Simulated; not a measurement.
# ZrS: interstitial N, part 2 of 3

Aim: put interstitial N into a supercell of ZrS, relax it, and see where its spin, its levels and any extra charge sit.

DFT PBE, scalar-relativistic, plane waves, PAW. Earlier steps stand in the parts before.

## 3. Relaxing the defect cell

The COD entry's cell or inner coordinates are ideal or old and differ from later refinements, so a difference from it is no clean test against experiment.

Atoms within 3.2 Å of the site are nudged at random by about 0.03 Å and given small starting moments, so that symmetry and spin can break.

input.yaml: that of step 2 with these lines changed.

```diff
@@ -22,4 +22,4 @@
     - { symbol: Zr, position: [0.333333, 0.666667, 0.0] }
-    - { symbol: Zr, position: [0.333333, 0.666667, 0.333333] }
-    - { symbol: Zr, position: [0.333333, 0.666667, 0.666667] }
+    - { symbol: Zr, position: [0.329610967, 0.6731442617, 0.3350349112], spin: 0.5 }
+    - { symbol: Zr, position: [0.3335099989, 0.6659197691, 0.6636497166], spin: 0.5 }
     - { symbol: Zr, position: [0.666667, 0.0, 0.0] }
@@ -40,3 +40,3 @@
     - { symbol: S, position: [0.166667, 0.833333, 0.166667] }
-    - { symbol: S, position: [0.166667, 0.833333, 0.5] }
+    - { symbol: S, position: [0.1669501352, 0.832771698, 0.5006741312], spin: 0.5 }
     - { symbol: S, position: [0.166667, 0.833333, 0.833333] }
@@ -46,3 +46,3 @@
     - { symbol: S, position: [0.5, 0.5, 0.166667] }
-    - { symbol: S, position: [0.5, 0.5, 0.5] }
+    - { symbol: S, position: [0.4993116776, 0.4964514712, 0.507064752], spin: 0.5 }
     - { symbol: S, position: [0.5, 0.5, 0.833333] }
@@ -60,2 +60,5 @@
     - { symbol: S, position: [0.833333, 0.833333, 0.833333] }
+    - { symbol: "N", position: [0.3370633497, 0.664301456, 0.4991225644], spin: 0.5 }
+magnetization:
+  spin_polarized: true
 basis:
@@ -73,5 +76,10 @@
   stress: false
-  eigenvalues: true
+  eigenvalues: false
   bader: false
-  write_density: true
+  write_density: false
   volumetric_format: npy
+  populations: true
+relax:
+  adjacent_minimum: "off"
+  max_steps: 30
+  f_tol: 0.05
```

Started as:

```sh
> dft run input.yaml --threads 8 --pin off --max-ram 16384MiB --backend cpu --events-out ev --progress --plain --runs-dir out
```

The program printed:

```text
settings of this run that can trade accuracy for cost: output.eigenvalues: false. Do not mix this run's numbers with those of runs without the same settings; the input reference describes each key
Warning: RAYON_NUM_THREADS=8 ignored (pool sized by the plan → 8); use --threads N
Engine: dft, aarch64-unknown-linux-gnu
Pseudopotentials: kind: paw
Pseudopotential: Zr, paw, valence charge 12, recommended cutoff 420 eV (normal), Zr.paw
Pseudopotential: S, paw, valence charge 6, recommended cutoff 420 eV (normal), S.paw
Pseudopotential: N, paw, valence charge 5, recommended cutoff 420 eV (normal), N.paw
Functional definition: PBE
  parameter kappa = 0.804
  parameter beta = 0.06672455060314922
  exchange = pbe_x(kappa = kappa, mu = beta*pi^2/3)
  correlation = pbe_c(beta = beta)
Crystal: 55 atoms, lattice volume = 976.746 Å³
Basis set: ecut = 420 eV, 19195 PW (Γ), exchange–correlation on 150×150×150 points (8 copies of the dense FFT grid, shifted against one another)
Bands: 302, of which v1, the nominal top of the filled ones, is band 246 counted from 1 (245 counted from 0)
Symmetry: 1 space group operations
Space group: P1 (ITA 1), of the structure as read, at distance tolerance 9.9e-5 Å
Magnetic group: BNS 1.1 (UNI 1), of the structure as read, at distance tolerance 9.9e-5 Å
k-points: 1
Non-local potential: Zr, projectors of the file, l = 0: 3, l = 1: 2, l = 2: 2, l = 3: 2
Non-local potential: S, projectors of the file, l = 0: 2, l = 1: 2, l = 2: 2
Non-local potential: N, projectors of the file, l = 0: 2, l = 1: 2, l = 2: 1
PAW form: soft (Blöchl's): semilocal exchange-correlation on the pseudo side does not see the compensation charge
PAW one-centre angular grid: Zr, 590 points (default); XC on 64 Gauss nodes
PAW one-centre angular grid: S, 110 points (default); XC on 64 Gauss nodes
PAW one-centre angular grid: N, 110 points (default); XC on 64 Gauss nodes
Initial density: superposition of atomic densities (chi_scale 0.1, normalization cell, long waves kept (reshape's long-wave potential 0.20 eV rms))
Starting moments: Σ|m| = 2.5 μB on 5 of 55 sites
Initial wavefunctions: pseudopotential atomic-orbital guess
Functional: x = pbe(κ = 0.804, μ = 0.2195149727645171), c = pbe(β = 0.06672455060314922)
SCF iter   1: F=—  HF=-137770.431726 eV  |F-HF|=—  |Δ(HF+E_count)|=         —  Δρ=2.11e-2 (↑2.11e-2 ↓1.73e-2)  dr2=5.35e1  dr2_m=2.12e-1  M=0.936 μB ∫|m|=1.098 μB  β_m=0.30  ethr=3.10e-3  ⟨swp⟩=7.0  Hψ=2290  notcnv=0
Mixer restart at iter 1: flushing history
preconditioner: auto → Kerker (q_TF=auto, 2.433 Å⁻¹)  [metal: Δε(μ)=0.024 eV  Ē_g=7.400 eV  σ=0.050 eV  W_gap=0.27  n_scr=258 (ndim 8)  ℏωp=19.7 eV  f_vac=0.000  D(μ)=103.08/eV (n_scr^D=1362)]
spin=Collinear: Kerker preconditioning applied to the charge; magnetization (m = ρ↑ − ρ↓) channel mixes plain (no charge-response kernel on spin).
SCF iter   2: F=—  HF=-137767.415017 eV  |F-HF|=—  |Δ(HF+E_count)|=    3.02e0  Δρ=1.34e-2 (↑1.34e-2 ↓1.09e-2)  dr2=2.04e1  dr2_m=1.25e-1  M=1.689 μB ∫|m|=1.723 μB  β_m=0.51  ethr=3.10e-3  ⟨swp⟩=2.5  Hψ=763  notcnv=0  defer=51
SCF iter   3: F=—  HF=-137768.211477 eV  |F-HF|=—  |Δ(HF+E_count)|=   7.96e-1  Δρ=4.06e-3 (↑3.62e-3 ↓4.06e-3)  dr2=1.14e0  dr2_m=1.49e-2  M=2.508 μB ∫|m|=2.517 μB  β_m=0.60  ethr=3.10e-3  ⟨swp⟩=3.0  Hψ=936  notcnv=0  defer=60
SCF iter   4: F=—  HF=-137769.066402 eV  |F-HF|=—  |Δ(HF+E_count)|=   8.55e-1  Δρ=2.00e-3 (↑1.93e-3 ↓2.00e-3)  dr2=2.70e-1  dr2_m=3.46e-3  M=3.177 μB ∫|m|=3.185 μB  β_m=0.69  ethr=2.33e-4  ⟨swp⟩=2.5  Hψ=1107  notcnv=0  defer=60
SCF iter   5: F=—  HF=-137769.131395 eV  |F-HF|=—  |Δ(HF+E_count)|=         —  Δρ=1.07e-3 (↑1.07e-3 ↓1.03e-3)  dr2=5.34e-2  dr2_m=4.17e-3  M=3.983 μB ∫|m|=3.999 μB  β_m=0.69  ethr=5.49e-5  ⟨swp⟩=2.5  Hψ=1089  notcnv=0  defer=60
SCF iter   6: F=—  HF=-137769.133808 eV  |F-HF|=—  |Δ(HF+E_count)|=   2.41e-3  Δρ=6.35e-4 (↑6.26e-4 ↓6.35e-4)  dr2=1.41e-2  dr2_m=2.48e-3  M=4.518 μB ∫|m|=4.545 μB  β_m=0.85  ethr=1.09e-5  ⟨swp⟩=2.0  Hψ=854  notcnv=0  defer=60
SCF iter   7: F=—  HF=-137769.144229 eV  |F-HF|=—  |Δ(HF+E_count)|=   1.04e-2  Δρ=4.27e-4 (↑4.27e-4 ↓3.61e-4)  dr2=1.90e-2  dr2_m=5.81e-4  M=4.809 μB ∫|m|=4.851 μB  β_m=0.86  ethr=2.87e-6  ⟨swp⟩=2.0  Hψ=852  notcnv=0  defer=60
SCF iter   8: F=—  HF=-137769.145830 eV  |F-HF|=—  |Δ(HF+E_count)|=   1.60e-3  Δρ=2.05e-4 (↑2.05e-4 ↓1.79e-4)  dr2=5.16e-3  dr2_m=9.80e-5  M=4.900 μB ∫|m|=4.955 μB  β_m=0.87  ethr=2.87e-6  ⟨swp⟩=2.0  Hψ=763  notcnv=0  defer=60
SCF iter   9: F=—  HF=-137769.146153 eV  |F-HF|=—  |Δ(HF+E_count)|=   3.23e-4  Δρ=1.25e-4 (↑1.25e-4 ↓8.96e-5)  dr2=1.26e-3  dr2_m=3.99e-5  M=4.909 μB ∫|m|=4.968 μB  β_m=0.80  ethr=1.05e-6  ⟨swp⟩=2.0  Hψ=825  notcnv=0  defer=60
SCF iter  10: F=—  HF=-137769.146180 eV  |F-HF|=—  |Δ(HF+E_count)|=   2.62e-5  Δρ=5.78e-5 (↑5.78e-5 ↓4.66e-5)  dr2=1.05e-4  dr2_m=1.50e-5  M=4.914 μB ∫|m|=4.975 μB  β_m=0.90  ethr=2.57e-7  ⟨swp⟩=2.0  Hψ=645  notcnv=0  defer=60
SCF iter  11: F=—  HF=-137769.146225 eV  |F-HF|=—  |Δ(HF+E_count)|=   4.50e-5  Δρ=3.60e-5 (↑3.60e-5 ↓2.16e-5)  dr2=6.99e-5  dr2_m=4.07e-6  M=4.921 μB ∫|m|=4.985 μB  β_m=0.86  ethr=2.15e-8  ⟨swp⟩=2.0  Hψ=1031  notcnv=0  defer=60
SCF iter  12: F=—  HF=-137769.146230 eV  |F-HF|=—  |Δ(HF+E_count)|=   5.53e-6  Δρ=1.71e-5 (↑1.71e-5 ↓1.46e-5)  dr2=1.38e-5  dr2_m=1.34e-6  M=4.921 μB ∫|m|=4.986 μB  β_m=0.86  ethr=1.42e-8  ⟨swp⟩=2.0  Hψ=737  notcnv=0  defer=60
SCF iter  13: F=—  HF=-137769.146233 eV  |F-HF|=—  |Δ(HF+E_count)|=   2.42e-6  Δρ=7.86e-6 (↑7.27e-6 ↓7.86e-6)  dr2=4.22e-6  dr2_m=3.21e-7  M=4.919 μB ∫|m|=4.985 μB  β_m=0.91  ethr=2.80e-9  ⟨swp⟩=1.0  Hψ=1427  notcnv=0
SCF iter  14: F=-137769.146232 eV  HF=-137769.146233 eV  |F-HF|=1.61e-6  |Δ(HF+E_count)|=   7.64e-7  Δρ=6.66e-6 (↑6.66e-6 ↓2.90e-6)  dr2=1.95e-6  dr2_m=1.27e-7  M=4.920 μB ∫|m|=4.986 μB  ethr=8.60e-10  ⟨swp⟩=2.0  Hψ=1103  notcnv=0
SCF 1 converged in 14 iterations: F = -137769.146232 eV  dr2 = 1.95e-6
relax step   1: F+E_penalty+E_count = -137769.14623171 eV  Δ(F+E_penalty+E_count) = +0.000e0 eV  max|allowed force component| = 4.819e0 eV/Å  Δτ_max = 0.0000 Å  (14 SCF iters, dr2 threshold 6.25e-5 eV, accepted)
[... from here on, the SCF cycles and remarks between the steps are left out ...]
relax step   2: F+E_penalty+E_count = -137771.67360708 eV  Δ(F+E_penalty+E_count) = -2.527e0 eV  max|allowed force component| = 2.118e0 eV/Å  Δτ_max = 0.1589 Å  (12 SCF iters, dr2 threshold 1.00e-4 eV, accepted)
relax step   3: F+E_penalty+E_count = -137772.92157707 eV  Δ(F+E_penalty+E_count) = -1.248e0 eV  max|allowed force component| = 7.577e-1 eV/Å  Δτ_max = 0.1950 Å  (14 SCF iters, dr2 threshold 1.00e-4 eV, accepted)
relax step   4: F+E_penalty+E_count = -137773.22498093 eV  Δ(F+E_penalty+E_count) = -3.034e-1 eV  max|allowed force component| = 1.067e0 eV/Å  Δτ_max = 0.1753 Å  (18 SCF iters, dr2 threshold 7.35e-5 eV, accepted)
relax step   5: F+E_penalty+E_count = -137773.72947037 eV  Δ(F+E_penalty+E_count) = -5.045e-1 eV  max|allowed force component| = 1.188e0 eV/Å  Δτ_max = 0.0723 Å  (11 SCF iters, dr2 threshold 1.00e-4 eV, accepted)
relax step   6: F+E_penalty+E_count = -137774.43000471 eV  Δ(F+E_penalty+E_count) = -7.005e-1 eV  max|allowed force component| = 1.505e0 eV/Å  Δτ_max = 0.1946 Å  (16 SCF iters, dr2 threshold 1.00e-4 eV, accepted)
relax step   7: F+E_penalty+E_count = -137775.24553791 eV  Δ(F+E_penalty+E_count) = -8.155e-1 eV  max|allowed force component| = 1.438e0 eV/Å  Δτ_max = 0.1960 Å  (9 SCF iters, dr2 threshold 1.00e-4 eV, accepted)
relax step   8: F+E_penalty+E_count = -137776.25252138 eV  Δ(F+E_penalty+E_count) = -1.007e0 eV  max|allowed force component| = 1.058e0 eV/Å  Δτ_max = 0.1946 Å  (17 SCF iters, dr2 threshold 1.00e-4 eV, accepted)
relax step   9: F+E_penalty+E_count = -137776.87754039 eV  Δ(F+E_penalty+E_count) = -6.250e-1 eV  max|allowed force component| = 6.925e-1 eV/Å  Δτ_max = 0.1944 Å  (13 SCF iters, dr2 threshold 1.00e-4 eV, accepted)
relax step  10: F+E_penalty+E_count = -137777.37887292 eV  Δ(F+E_penalty+E_count) = -5.013e-1 eV  max|allowed force component| = 4.768e-1 eV/Å  Δτ_max = 0.1950 Å  (12 SCF iters, dr2 threshold 1.00e-4 eV, accepted)
relax step  11: F+E_penalty+E_count = -137777.62282108 eV  Δ(F+E_penalty+E_count) = -2.439e-1 eV  max|allowed force component| = 1.398e0 eV/Å  Δτ_max = 0.1970 Å  (13 SCF iters, dr2 threshold 9.75e-5 eV, accepted)
relax step  12: F+E_penalty+E_count = -137777.80675468 eV  Δ(F+E_penalty+E_count) = -1.839e-1 eV  max|allowed force component| = 6.219e-1 eV/Å  Δτ_max = 0.0779 Å  (12 SCF iters, dr2 threshold 1.00e-4 eV, accepted)
relax step  13: F+E_penalty+E_count = -137777.95835938 eV  Δ(F+E_penalty+E_count) = -1.516e-1 eV  max|allowed force component| = 3.895e-1 eV/Å  Δτ_max = 0.1429 Å  (14 SCF iters, dr2 threshold 7.66e-5 eV, accepted)
relax step  14: F+E_penalty+E_count = -137778.05954502 eV  Δ(F+E_penalty+E_count) = -1.012e-1 eV  max|allowed force component| = 2.410e-1 eV/Å  Δτ_max = 0.0851 Å  (12 SCF iters, dr2 threshold 3.00e-5 eV, accepted)
relax step  15: F+E_penalty+E_count = -137778.11734631 eV  Δ(F+E_penalty+E_count) = -5.780e-2 eV  max|allowed force component| = 2.431e-1 eV/Å  Δτ_max = 0.0731 Å  (11 SCF iters, dr2 threshold 2.22e-5 eV, accepted)
relax step  16: F+E_penalty+E_count = -137778.08178885 eV  Δ(F+E_penalty+E_count) = +3.556e-2 eV  max|allowed force component| = 4.227e-1 eV/Å  Δτ_max = 0.2000 Å  (13 SCF iters, dr2 threshold 2.26e-5 eV, rejected (line search))
relax step  17: F+E_penalty+E_count = -137778.23165683 eV  Δ(F+E_penalty+E_count) = -1.143e-1 eV  max|allowed force component| = 1.246e-1 eV/Å  Δτ_max = 0.0974 Å  (16 SCF iters, accepted)
relax step  18: F+E_penalty+E_count = -137778.26466787 eV  Δ(F+E_penalty+E_count) = -3.301e-2 eV  max|allowed force component| = 1.813e-1 eV/Å  Δτ_max = 0.1000 Å  (11 SCF iters, dr2 threshold 4.08e-6 eV, accepted)
relax step  19: F+E_penalty+E_count = -137778.28508162 eV  Δ(F+E_penalty+E_count) = -2.041e-2 eV  max|allowed force component| = 1.122e-1 eV/Å  Δτ_max = 0.0330 Å  (8 SCF iters, dr2 threshold 8.63e-6 eV, accepted)
relax step  20: F+E_penalty+E_count = -137778.31143576 eV  Δ(F+E_penalty+E_count) = -2.635e-2 eV  max|allowed force component| = 1.173e-1 eV/Å  Δτ_max = 0.0675 Å  (10 SCF iters, dr2 threshold 4.82e-6 eV, accepted)
relax step  21: F+E_penalty+E_count = -137778.33900966 eV  Δ(F+E_penalty+E_count) = -2.757e-2 eV  max|allowed force component| = 2.302e-1 eV/Å  Δτ_max = 0.1133 Å  (12 SCF iters, dr2 threshold 5.27e-6 eV, accepted)
relax step  22: F+E_penalty+E_count = -137778.34705460 eV  Δ(F+E_penalty+E_count) = -8.045e-3 eV  max|allowed force component| = 4.974e-1 eV/Å  Δτ_max = 0.1926 Å  (12 SCF iters, dr2 threshold 5.30e-5 eV, accepted)
relax step  23: F+E_penalty+E_count = -137778.42816490 eV  Δ(F+E_penalty+E_count) = -8.111e-2 eV  max|allowed force component| = 2.358e-1 eV/Å  Δτ_max = 0.1019 Å  (8 SCF iters, dr2 threshold 1.00e-4 eV, accepted)
relax step  24: F+E_penalty+E_count = -137778.46976851 eV  Δ(F+E_penalty+E_count) = -4.160e-2 eV  max|allowed force component| = 2.857e-1 eV/Å  Δτ_max = 0.2000 Å  (14 SCF iters, dr2 threshold 1.25e-5 eV, accepted)
relax step  25: F+E_penalty+E_count = -137778.59583864 eV  Δ(F+E_penalty+E_count) = -1.261e-1 eV  max|allowed force component| = 1.411e-1 eV/Å  Δτ_max = 0.0782 Å  (10 SCF iters, dr2 threshold 1.84e-5 eV, accepted)
relax step  26: F+E_penalty+E_count = -137778.37580490 eV  Δ(F+E_penalty+E_count) = +2.200e-1 eV  max|allowed force component| = 6.500e-1 eV/Å  Δτ_max = 0.1816 Å  (15 SCF iters, dr2 threshold 4.86e-6 eV, rejected (line search))
relax step  27: F+E_penalty+E_count = -137778.65908526 eV  Δ(F+E_penalty+E_count) = -6.325e-2 eV  max|allowed force component| = 9.549e-2 eV/Å  Δτ_max = 0.0695 Å  (17 SCF iters, accepted)
relax step  28: F+E_penalty+E_count = -137778.66148358 eV  Δ(F+E_penalty+E_count) = -2.398e-3 eV  max|allowed force component| = 2.196e-1 eV/Å  Δτ_max = 0.0753 Å  (16 SCF iters, accepted)
relax step  29: F+E_penalty+E_count = -137778.68836815 eV  Δ(F+E_penalty+E_count) = -2.688e-2 eV  max|allowed force component| = 8.097e-2 eV/Å  Δτ_max = 0.0395 Å  (8 SCF iters, dr2 threshold 2.21e-5 eV, accepted)
relax step  30: F+E_penalty+E_count = -137778.52069903 eV  Δ(F+E_penalty+E_count) = +1.677e-1 eV  max|allowed force component| = 5.521e-1 eV/Å  Δτ_max = 0.2000 Å  (18 SCF iters, rejected (line search))
Step failed. What follows is not a result of the run: it is the report of the last solve that finished, which converged after 18 SCF iterations.
Magnetization: 0.8607 μB (245.9304 up, 245.0696 down)
Absolute magnetization: 1.1753 μB (∫|ρ↑−ρ↓|, with the PAW one-centre terms)
Spin contamination: 0.0089 ħ² per cell (⟨S²⟩ above its minimum at these occupations)
Per-site moments (μB) at R_I (Å): [(0.0009127186346469951, 1.0046220359180766), (0.016538272960975414, 1.0767046403304215), (0.004128267654991127, 1.0227832458126147), (0.016732600147394208, 1.075095394040121), (0.0007839981174099856, 1.0687018783901705), (-0.006381516702079562, 1.031899940943217), (0.008165318984134456, 1.0357749526644828), (0.02858550252535037, 1.0571466924753172), (0.0058029708718496465, 1.05088784443342), (0.00048026530408305605, 1.076800483824206), (-0.00128718025262785, 1.0419277794919988), (0.05661002567682771, 1.0517172681467941), (0.020971609540164728, 1.0520291511122504), (0.037918481008587905, 1.0403081451923486), (0.04179949404565145, 1.0209888938965626), (0.05028412528213522, 1.083195726808228), (0.01930860789579386, 0.9033352894393425), (0.007625726420113381, 0.8956998513059075), (-0.001622191338049198, 1.0052679298629827), (0.019378576966914196, 1.0609740076576752), (0.003342189711968818, 1.0480227228780374), (-0.001627133811811467, 1.0827994616789391), (0.07376486035102309, 1.0534768704084738), (-0.004615704070533065, 1.0690813436961277), (0.005798500565825284, 1.0346769202912978), (-0.003831050789103463, 0.8961787192294742), (0.0034325018835390576, 1.0724748861456053), (0.00039197127137676125, 1.0419277794919988), (-0.0005325994787995692, 1.0780402633039021), (0.00543352318887194, 1.0494612377145656), (0.0010631787915812917, 1.0357749526644828), (0.0008238576543918196, 1.1015321803645934), (0.0011154294226597013, 1.05088784443342), (0.003407218371876157, 1.0046220359180766), (0.0005139601139993499, 1.0342591141867836), (0.002364058614148359, 1.040276348797718), (0.0006429290303702341, 1.0403081451923486), (0.004274387723430744, 1.0480227228780374), (-0.0006799862636352076, 1.0052679298629827), (0.0021584838568262897, 1.0435462063565548), (-0.0006890365722427887, 0.735563701635502), (0.0014356297266594385, 1.0482552114075059), (-0.00018301447739254995, 1.0741425403929419), (-0.0003907600723841302, 1.0301724572255861), (0.004292264636896112, 1.0517172681467941), (0.006538263153564717, 1.0534768704084738), (7.973987207359903e-5, 1.0227832458126147), (-0.0007240257418220323, 1.058954729062994), (0.0013248494093969299, 1.038374664815011), (0.0030722744763511897, 1.031771785465619), (-0.0006941998434328615, 1.0346769202912978), (0.0032787489804451133, 1.057880037551763), (0.0018527516976356202, 1.0571466924753172), (0.0005904322499383808, 1.055239010191754), (0.0014274324767311148, 0.735563701635502)]
Free energy (F): -137778.520699 eV
Harris-Foulkes:  -137778.520699 eV  (|F-HF|=1.09e-8)
Internal energy: -137778.511208 eV  (E = F + TS)
E sigma→0 (E₀):  -137778.515954 eV
Entropy (-TS):   -0.009491 eV (-0.173 meV/atom)
Fermi energy:    14.356997 eV
--- Per-component energies (eV) ---
  E_band       = -1889.007429
  E_kinetic    = 12141.960756
  E_local      = -19467.966826  (includes V_loc(G=0)·N_el)
  E_nonlocal   = 2956.303018
  E_hartree    = 6242.369758
  E_xc         = -7111.812104
  E_vxc        = -7682.992704  (∫ρ·V_xc dr)
  E_paw        = -96095.437116  (= ΣΔE_a)
  E_vpaw       = -2321.051591  (= ΣTr[D̂ρ^β])
  E_aug_tail   = 0.000806  (compensation charges beyond the density's cutoff)
  E_ewald      = -36443.929500
  E_smearing   = -0.009491  (= −TS)
  E_closure    = -0.000000  (closes the sum)
  Σ components = -137778.520699   (vs F -137778.520699, Δ=0.00e0)
--- Forces (eV/Å), atoms counted from 1 ---
  atom   1  Zr    -0.03818130    -0.10144060    -0.07163000
  atom   2  Zr    -0.07451890     0.19911817     0.17320532
  atom   3  Zr     0.12801363     0.31930417     0.06543261
  atom   4  Zr    -0.03626132    -0.12302905    -0.04062225
  atom   5  Zr     0.06057091    -0.01807284     0.03463285
  atom   6  Zr     0.11122970    -0.12609787     0.07572340
  atom   7  Zr    -0.10133658    -0.00187411    -0.13237465
  atom   8  Zr    -0.23210901    -0.07377806    -0.10842940
  atom   9  Zr     0.00367995    -0.26867397    -0.14045908
  atom  10  Zr     0.11720730     0.22048193     0.33028373
  atom  11  Zr     0.14268280     0.18582502    -0.01251643
  atom  12  Zr    -0.06889691    -0.07503620    -0.10300810
  atom  13  Zr     0.04972549     0.24266402    -0.55206472
  atom  14  Zr     0.11787370     0.00622843    -0.12507839
  atom  15  Zr     0.01834352    -0.08500212     0.01335315
  atom  16  Zr     0.04480095     0.10384457     0.13277356
  atom  17  Zr    -0.18284052    -0.09725820     0.11414235
  atom  18  Zr     0.06755704    -0.13801643     0.12128780
  atom  19  Zr    -0.17153327     0.03670352    -0.16792575
  atom  20  Zr    -0.10811030    -0.51063096    -0.13206690
  atom  21  Zr     0.14678877     0.15428836     0.07825418
  atom  22  Zr    -0.03305456     0.07435306     0.15779509
  atom  23  Zr     0.09766157    -0.12624498     0.07802719
  atom  24  Zr    -0.21503247    -0.24795792    -0.06341598
  atom  25  Zr    -0.08328913    -0.00363335    -0.22420071
  atom  26  Zr    -0.02052862     0.11362419     0.10747974
  atom  27  Zr    -0.06825027     0.18176063     0.13536423
  atom  28  S     -0.00151173    -0.11519870    -0.00653982
  atom  29  S     -0.08456377    -0.03627290     0.00373246
  atom  30  S      0.06017142     0.00358433    -0.05477180
  atom  31  S     -0.10961356    -0.11618391     0.11117846
  atom  32  S      0.03118954     0.09593320    -0.04505136
  atom  33  S     -0.00251130     0.06281541     0.12348613
  atom  34  S     -0.05483921    -0.00466148    -0.22467544
  atom  35  S      0.00722298     0.04736936    -0.03446607
  atom  36  S      0.01639755     0.01996121     0.05588931
  atom  37  S      0.03670242     0.21440039    -0.05102017
  atom  38  S     -0.17816830     0.07185265     0.11365545
  atom  39  S      0.02726963    -0.05309427     0.02254020
  atom  40  S     -0.06701207     0.02133053     0.13938665
  atom  41  S      0.18414853     0.11943459     0.07862094
  atom  42  S      0.10692518     0.12806841    -0.00874140
  atom  43  S      0.08279678     0.00374233    -0.09421267
  atom  44  S     -0.04841274     0.06259984    -0.00484764
  atom  45  S      0.07801414    -0.11192922    -0.04396335
  atom  46  S      0.03867033    -0.08505416     0.09812510
  atom  47  S     -0.01637310    -0.15377142    -0.17987528
  atom  48  S      0.05254366     0.00665518     0.06677978
  atom  49  S     -0.02122811     0.02004377    -0.07475369
  atom  50  S      0.12556375     0.06341892     0.12259485
  atom  51  S      0.17618259     0.00588076     0.15049001
  atom  52  S     -0.01582541    -0.05706480     0.15785516
  atom  53  S      0.00979000     0.13954293    -0.15334066
  atom  54  S      0.06908676    -0.05395141     0.03300917
  atom  55  N     -0.17476513    -0.14092770    -0.04504255
  max |Σ_I F_I| component: 4.30e-5 eV/Å
End of that report.
Error: geometry relaxation did not converge after 30 steps: max|allowed force component| = 8.10e-2 eV/Å (threshold 5.0e-2). Raise `relax.max_steps` over both its present limit and 30, loosen `relax.f_tol`, or start from a geometry closer to equilibrium. Where this run's directory can be resumed (`checkpoint.write`), a resume goes on for up to `relax.max_steps` more
```

Run time: 12 min. Hardware: 8 threads of Arm Neoverse N1, shared host; peak memory 2 GiB.

| step | energy from step 1 (eV) | largest force component (eV/Å) |
| --- | --- | --- |
| 1 | 0.000 | 4.819 |
| 3 | -3.775 | 0.758 |
| 5 | -4.583 | 1.188 |
| 7 | -6.099 | 1.438 |
| 9 | -7.731 | 0.692 |
| 11 | -8.477 | 1.398 |
| 13 | -8.812 | 0.389 |
| 15 | -8.971 | 0.243 |
| 17 | -9.085 | 0.125 |
| 19 | -9.139 | 0.112 |
| 21 | -9.193 | 0.230 |
| 23 | -9.282 | 0.236 |
| 25 | -9.450 | 0.141 |
| 27 | -9.513 | 0.095 |
| 29 | -9.542 | 0.081 |

The walk ended before the forces met the tolerance; the lowest geometry on it is used below, as a partly relaxed defect.

[end of part 2 of 3]
